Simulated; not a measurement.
# GaGe3: energies, forces and stress near the listed structure, part 2 of 2

Aim: see how energy, forces, stress and gap of GaGe3 answer to further strains and shifts, swapped elements. Nothing is relaxed unless a step says so.

DFT PBE, scalar-relativistic, plane waves, PAW. The steps go on from the part before.

**6. Substitution of an element, cell strained: Ge → Si**

Contents of input.yaml:

```yaml
crystal:
  lattice:
    - [4.1750212846, 0.0, 0.0]
    - [0.0, 4.1750212846, 0.0]
    - [0.0, 0.0, 4.1750212846]
  atoms:
    - { symbol: Ga, position: [0.0, 0.0, 0.0] }
    - { symbol: Si, position: [0.0, 0.5, 0.5] }
    - { symbol: Si, position: [0.5, 0.0, 0.5] }
    - { symbol: Si, position: [0.5, 0.5, 0.0] }
basis:
  ecutwfc: 420
kpoints:
  mp_grid: { grid: [10, 10, 10] }
hamiltonian:
  xc: pbe
scf:
  occupations: { method: gaussian, width: 0.1 }
output:
  forces: true
  stress: true
  eigenvalues: true
  populations: true
```

On the command line:

```
$ dft run input.yaml --threads 1 --pin off --max-ram 1331MiB --backend cpu --events-out ev --progress --plain --runs-dir out
```

The program printed (excerpt; [...] marks lines left out):

```text
Warning: RAYON_NUM_THREADS=1 ignored (pool sized by the plan → 1); use --threads N
[...]
Pseudopotentials: kind: paw
Pseudopotential: Ga, paw, valence charge 13, recommended cutoff 420 eV (normal), Ga.paw
Pseudopotential: Si, paw, valence charge 4, recommended cutoff 420 eV (normal), Si.paw
Functional definition: PBE
[...]
Crystal: 4 atoms, lattice volume = 72.774 Å³
Basis set: ecut = 420 eV, 1365 PW (Γ), exchange–correlation on 60×60×60 points (8 copies of the dense FFT grid, shifted against one another)
Bands: 17, of which v1, the nominal top of the filled ones, is band 13 counted from 1 (12 counted from 0)
Symmetry: 48 space group operations
Space group: Pm-3m (ITA 221), of the structure as read, at distance tolerance 4.2e-5 Å
k-points: 56 of 1000
[...]
SCF iter   1: F=—  HF=-5688.306071 eV  |F-HF|=—  |Δ(HF+E_count)|=         —  Δρ=1.27e-3  dr2=1.02e-3  ethr=1.77e-3  ⟨swp⟩=5.9  Hψ=5152  notcnv=0
[...]
E sigma→0 (E₀):  -5688.302181 eV
Entropy (-TS):   -0.007291 eV (-1.823 meV/atom)
Fermi energy:    8.432920 eV
[...]
--- Forces (eV/Å), atoms counted from 1 ---
  atom   1  Ga     0.00000000     0.00000000    -0.00000000
  atom   2  Si     0.00000000     0.00000000    -0.00000000
  atom   3  Si     0.00000000     0.00000000     0.00000000
  atom   4  Si     0.00000000    -0.00000000     0.00000000
[...]
--- Stress (GPa, compression-positive) ---
       -7.479562      -0.000000       0.000000
        0.000000      -7.479562       0.000000
        0.000000       0.000000      -7.479562
  P = ⅓ Tr σ = -7.4796 GPa (-74.796 kbar)
--- Band table (eV; the first three rows and the last of 56) ---
  k-point 0: bands = ["-6.3391", "-6.3391", "-6.3201", "-6.3201", "-6.3201", "-3.8089", "4.0179", "4.0179", "4.4605", "4.4605", "4.4605", "5.2065", "10.9982", "10.9982", "10.9982", "12.1341", "12.1341"]
[...]
--- Löwdin populations: 4 sites ---
  site symbol       q [e]
     0     Ga     13.1674
     1     Si      3.8702
     2     Si      3.8702
     3     Si      3.8702
  spilling = 0.008874 (of n_electrons = 25.000000)
```

Wall time 12 s (1 thread of an x86-64 CPU, shared host); peak memory 0.37 GiB.

Site by site:

| atom | Löwdin electrons |
| --- | --- |
| Ga1 | 13.17 |
| Si2 | 3.87 |
| Si3 | 3.87 |
| Si4 | 3.87 |

The Löwdin counts miss 0.22 of the 25 electrons, which the atomic orbitals do not span, so they are no charges.

**7. A distortion of lower symmetry**

What differs from the listed cell: strain xx, yy, zz, yz, xz, xy = +2.4, +5.5, +5.2, +0.0, -0.9, +0.0 %; atoms moved by 0.03 Å root mean square, at most 0.05 Å.

Contents of input.yaml:

```yaml
crystal:
  lattice:
    - [4.379009951, 0.0, -0.0365380996]
    - [0.0, 4.5151507391, 0.0]
    - [-0.0365380996, 0.0, 4.4995771229]
  atoms:
    - { symbol: Ga, position: [0.0, -0.0078166176, 0.0] }
    - { symbol: Ge, position: [0.0, 0.4962565363, 0.5] }
    - { symbol: Ge, position: [0.5, 0.0005486981, 0.5] }
    - { symbol: Ge, position: [0.5, 0.5110113832, 0.0] }
basis:
  ecutwfc: 420
kpoints:
  mp_grid: { grid: [8, 8, 8] }
hamiltonian:
  xc: pbe
scf:
  occupations: { method: gaussian, width: 0.1 }
output:
  forces: true
  stress: true
  eigenvalues: true
  populations: true
```

On the command line:

```
$ dft run input.yaml --threads 1 --pin off --max-ram 1331MiB --backend cpu --events-out ev --progress --plain --runs-dir out
```

The program printed (excerpt; [...] marks lines left out):

```text
Warning: RAYON_NUM_THREADS=1 ignored (pool sized by the plan → 1); use --threads N
[...]
Pseudopotentials: kind: paw
Pseudopotential: Ga, paw, valence charge 13, recommended cutoff 420 eV (normal), Ga.paw
Pseudopotential: Ge, paw, valence charge 14, recommended cutoff 420 eV (normal), Ge.paw
Functional definition: PBE
[...]
Crystal: 4 atoms, lattice volume = 88.959 Å³
Basis set: ecut = 420 eV, 1755 PW (Γ), exchange–correlation on 60×64×64 points (8 copies of the dense FFT grid, shifted against one another)
Bands: 33, of which v1, the nominal top of the filled ones, is band 28 counted from 1 (27 counted from 0)
Symmetry: 2 space group operations
Space group: P2 (ITA 3), of the structure as read, at distance tolerance 4.5e-5 Å
k-points: 170 of 512 (time reversal used)
[...]
SCF converged after 7 iterations
Free energy (F): -16666.704649 eV
[...]
E sigma→0 (E₀):  -16666.698849 eV
Entropy (-TS):   -0.011600 eV (-2.900 meV/atom)
Fermi energy:    8.498774 eV
[...]
--- Forces (eV/Å), atoms counted from 1 ---
  atom   1  Ga     0.00000000     0.04435567    -0.00000000
  atom   2  Ge     0.00000000    -0.07495192     0.00000000
  atom   3  Ge    -0.00000000     0.01852950     0.00000000
  atom   4  Ge     0.00000000     0.01206854    -0.00000000
[...]
--- Stress (GPa, compression-positive) ---
       -6.677253      -0.000000       0.153377
       -0.000000      -5.350778      -0.000000
        0.153377      -0.000000      -5.398621
  P = ⅓ Tr σ = -5.8089 GPa (-58.089 kbar)
--- Band table (eV; the first three rows and the last of 170) ---
[...]
--- Löwdin populations: 4 sites ---
  site symbol       q [e]
     0     Ga     13.1323
     1     Ge     13.9261
     2     Ge     13.9200
     3     Ge     13.9219
  spilling = 0.001813 (of n_electrons = 55.000000)
```

Wall time 94 s (1 thread of an x86-64 CPU, shared host); peak memory 0.61 GiB.

Site by site:

| atom | Löwdin electrons |
| --- | --- |
| Ga1 | 13.13 |
| Ge2 | 13.93 |
| Ge3 | 13.92 |
| Ge4 | 13.92 |

Sizes of the forces (eV/Å): Ga1 0.04, Ge2 0.07, Ge3 0.02, Ge4 0.01.

**8. Substitution of an element, cell strained: Ge → C, first probe**

Against the listed cell: C takes all sites of Ge, and lengths are scaled by 0.836 as a first guess of the size; strain xx, yy, zz, yz, xz, xy = +1.5, +1.5, +1.5, +0.0, +0.0, +0.0 %.

Contents of input.yaml:

```yaml
crystal:
  lattice:
    - [3.6274711237, 0.0, 0.0]
    - [0.0, 3.6274711237, 0.0]
    - [0.0, 0.0, 3.6274711237]
  atoms:
    - { symbol: Ga, position: [0.0, 0.0, 0.0] }
    - { symbol: C, position: [0.0, 0.5, 0.5] }
    - { symbol: C, position: [0.5, 0.0, 0.5] }
    - { symbol: C, position: [0.5, 0.5, 0.0] }
basis:
  ecutwfc: 420
kpoints:
  mp_grid: { grid: [6, 6, 6] }
hamiltonian:
  xc: pbe
scf:
  occupations: { method: gaussian, width: 0.1 }
output:
  forces: true
  stress: true
  eigenvalues: true
```

On the command line:

```
$ dft run input.yaml --threads 1 --pin off --max-ram 1331MiB --backend cpu --events-out ev --progress --plain --runs-dir out
```

The program printed (excerpt; [...] marks lines left out):

```text
Warning: RAYON_NUM_THREADS=1 ignored (pool sized by the plan → 1); use --threads N
[...]
Pseudopotentials: kind: paw
Pseudopotential: Ga, paw, valence charge 13, recommended cutoff 420 eV (normal), Ga.paw
Pseudopotential: C, paw, valence charge 4, recommended cutoff 420 eV (normal), C.paw
Functional definition: PBE
[...]
Crystal: 4 atoms, lattice volume = 47.732 Å³
Basis set: ecut = 420 eV, 925 PW (Γ), exchange–correlation on 50×50×50 points (8 copies of the dense FFT grid, shifted against one another)
Bands: 17, of which v1, the nominal top of the filled ones, is band 13 counted from 1 (12 counted from 0)
Symmetry: 48 space group operations
Space group: Pm-3m (ITA 221), of the structure as read, at distance tolerance 3.6e-5 Å
k-points: 20 of 216
[...]
SCF iter   1: F=—  HF=-4521.979031 eV  |F-HF|=—  |Δ(HF+E_count)|=         —  Δρ=2.32e-3  dr2=2.47e-3  ethr=1.77e-3  ⟨swp⟩=5.0  Hψ=1435  notcnv=0
[...]
SCF iter   6: F=-4521.979033 eV  HF=-4521.979033 eV  |F-HF|=3.44e-8  |Δ(HF+E_count)|=   1.73e-7  Δρ=7.41e-6  dr2=1.67e-8  ethr=4.00e-10  ⟨swp⟩=2.9  Hψ=1340  notcnv=0
[...]
SCF converged after 6 iterations
Free energy (F): -4521.979033 eV
[...]
E sigma→0 (E₀):  -4521.971554 eV
Entropy (-TS):   -0.014958 eV (-3.739 meV/atom)
Fermi energy:    7.405748 eV
[...]
--- Forces (eV/Å), atoms counted from 1 ---
  atom   1  Ga    -0.00000000     0.00000000     0.00000000
  atom   2  C      0.00000000     0.00000000    -0.00000000
  atom   3  C     -0.00000000    -0.00000000    -0.00000000
  atom   4  C      0.00000000    -0.00000000     0.00000000
[...]
--- Stress (GPa, compression-positive) ---
      -22.196863       0.000000       0.000000
        0.000000     -22.196863       0.000000
        0.000000       0.000000     -22.196863
  P = ⅓ Tr σ = -22.1969 GPa (-221.969 kbar)
--- Band table (eV; the first three rows and the last of 20) ---
  k-point 0: bands = ["-7.4171", "-7.4171", "-7.3363", "-7.3363", "-7.3363", "-6.5492", "0.6937", "0.6937", "3.5082", "3.5082", "3.5082", "6.3885", "8.5604", "8.5604", "8.5604", "10.4557", "10.4557"]
[...]
```

It took 3 s on 1 thread of an x86-64 CPU, shared host; peak memory 0.31 GiB.

**9. One element swapped, cell strained: Ge → C**

Changes to input.yaml since step 8:

```diff
@@ -13,3 +13,3 @@
 kpoints:
-  mp_grid: { grid: [6, 6, 6] }
+  mp_grid: { grid: [12, 12, 12] }
 hamiltonian:
```

On the command line:

```
$ dft run input.yaml --threads 1 --pin off --max-ram 1331MiB --backend cpu --events-out ev --progress --plain --runs-dir out
```

The program printed (excerpt; [...] marks lines left out):

```text
Warning: RAYON_NUM_THREADS=1 ignored (pool sized by the plan → 1); use --threads N
[...]
Pseudopotentials: kind: paw
Pseudopotential: Ga, paw, valence charge 13, recommended cutoff 420 eV (normal), Ga.paw
Pseudopotential: C, paw, valence charge 4, recommended cutoff 420 eV (normal), C.paw
Functional definition: PBE
[...]
Crystal: 4 atoms, lattice volume = 47.732 Å³
Basis set: ecut = 420 eV, 925 PW (Γ), exchange–correlation on 50×50×50 points (8 copies of the dense FFT grid, shifted against one another)
Bands: 17, of which v1, the nominal top of the filled ones, is band 13 counted from 1 (12 counted from 0)
Symmetry: 48 space group operations
Space group: Pm-3m (ITA 221), of the structure as read, at distance tolerance 3.6e-5 Å
k-points: 84 of 1728
[...]
SCF iter   1: F=—  HF=-4521.993699 eV  |F-HF|=—  |Δ(HF+E_count)|=         —  Δρ=3.89e-3  dr2=4.61e-3  ethr=1.77e-3  ⟨swp⟩=4.9  Hψ=6017  notcnv=0
[...]
SCF iter   6: F=-4521.993356 eV  HF=-4521.993356 eV  |F-HF|=5.16e-9  |Δ(HF+E_count)|=   3.54e-7  Δρ=5.27e-6  dr2=5.58e-9  ethr=4.00e-10  ⟨swp⟩=4.9  Hψ=5729  notcnv=0
[...]
SCF converged after 6 iterations
Free energy (F): -4521.993356 eV
[...]
E sigma→0 (E₀):  -4521.987394 eV
Entropy (-TS):   -0.011924 eV (-2.981 meV/atom)
Fermi energy:    7.446463 eV
[...]
--- Forces (eV/Å), atoms counted from 1 ---
  atom   1  Ga    -0.00000000     0.00000000     0.00000000
  atom   2  C      0.00000000    -0.00000000    -0.00000000
  atom   3  C      0.00000000    -0.00000000    -0.00000000
  atom   4  C     -0.00000000    -0.00000000     0.00000000
[...]
--- Stress (GPa, compression-positive) ---
      -21.803131       0.000000       0.000000
        0.000000     -21.803131       0.000000
        0.000000       0.000000     -21.803131
  P = ⅓ Tr σ = -21.8031 GPa (-218.031 kbar)
--- Band table (eV; the first three rows and the last of 84) ---
  k-point 0: bands = ["-7.3910", "-7.3910", "-7.3096", "-7.3096", "-7.3096", "-6.5540", "0.6834", "0.6834", "3.5030", "3.5030", "3.5030", "6.3945", "8.5466", "8.5466", "8.5466", "10.4509", "10.4509"]
[...]
```

Wall time 9.2 s (1 thread of an x86-64 CPU, shared host); peak memory 0.36 GiB.

**10. All points side by side**

This closing draws on all 2 parts.

| step | case | energy (meV/atom) | pressure (GPa) | largest force (eV/Å) | gap on the mesh (eV) |
| --- | --- | --- | --- | --- | --- |
| 2 | a change within the space group | +0.0 | 1.3 | 0.00 | 0.00 |
| 4 | substitution of an element, cell strained: Ga → Tl | n/a | -2.2 | 0.00 | 0.00 |
| 6 | substitution of an element, cell strained: Ge → Si | n/a | -7.5 | 0.00 | 0.00 |
| 7 | a distortion of lower symmetry | +70.1* | -5.8 | 0.07 | 0.00 |
| 9 | one element swapped, cell strained: Ge → C | n/a | -21.8 | 0.00 | 0.00 |

Energies are counted from step 2, with the smearing taken to zero; a star marks another k mesh, which can shift energies by itself, so starred rows don't rank against the others. Other atoms or functionals have another zero of energy (n/a). A gap of 0.00 means none on the mesh at this level.

Among the distorted cells of the listed formula and level the largest force, 0.07 eV/Å, acts on Ge2 in step 7. The distorted cells of the listed formula and level show no gap on the mesh. The runs treat Tl without spin-orbit coupling.
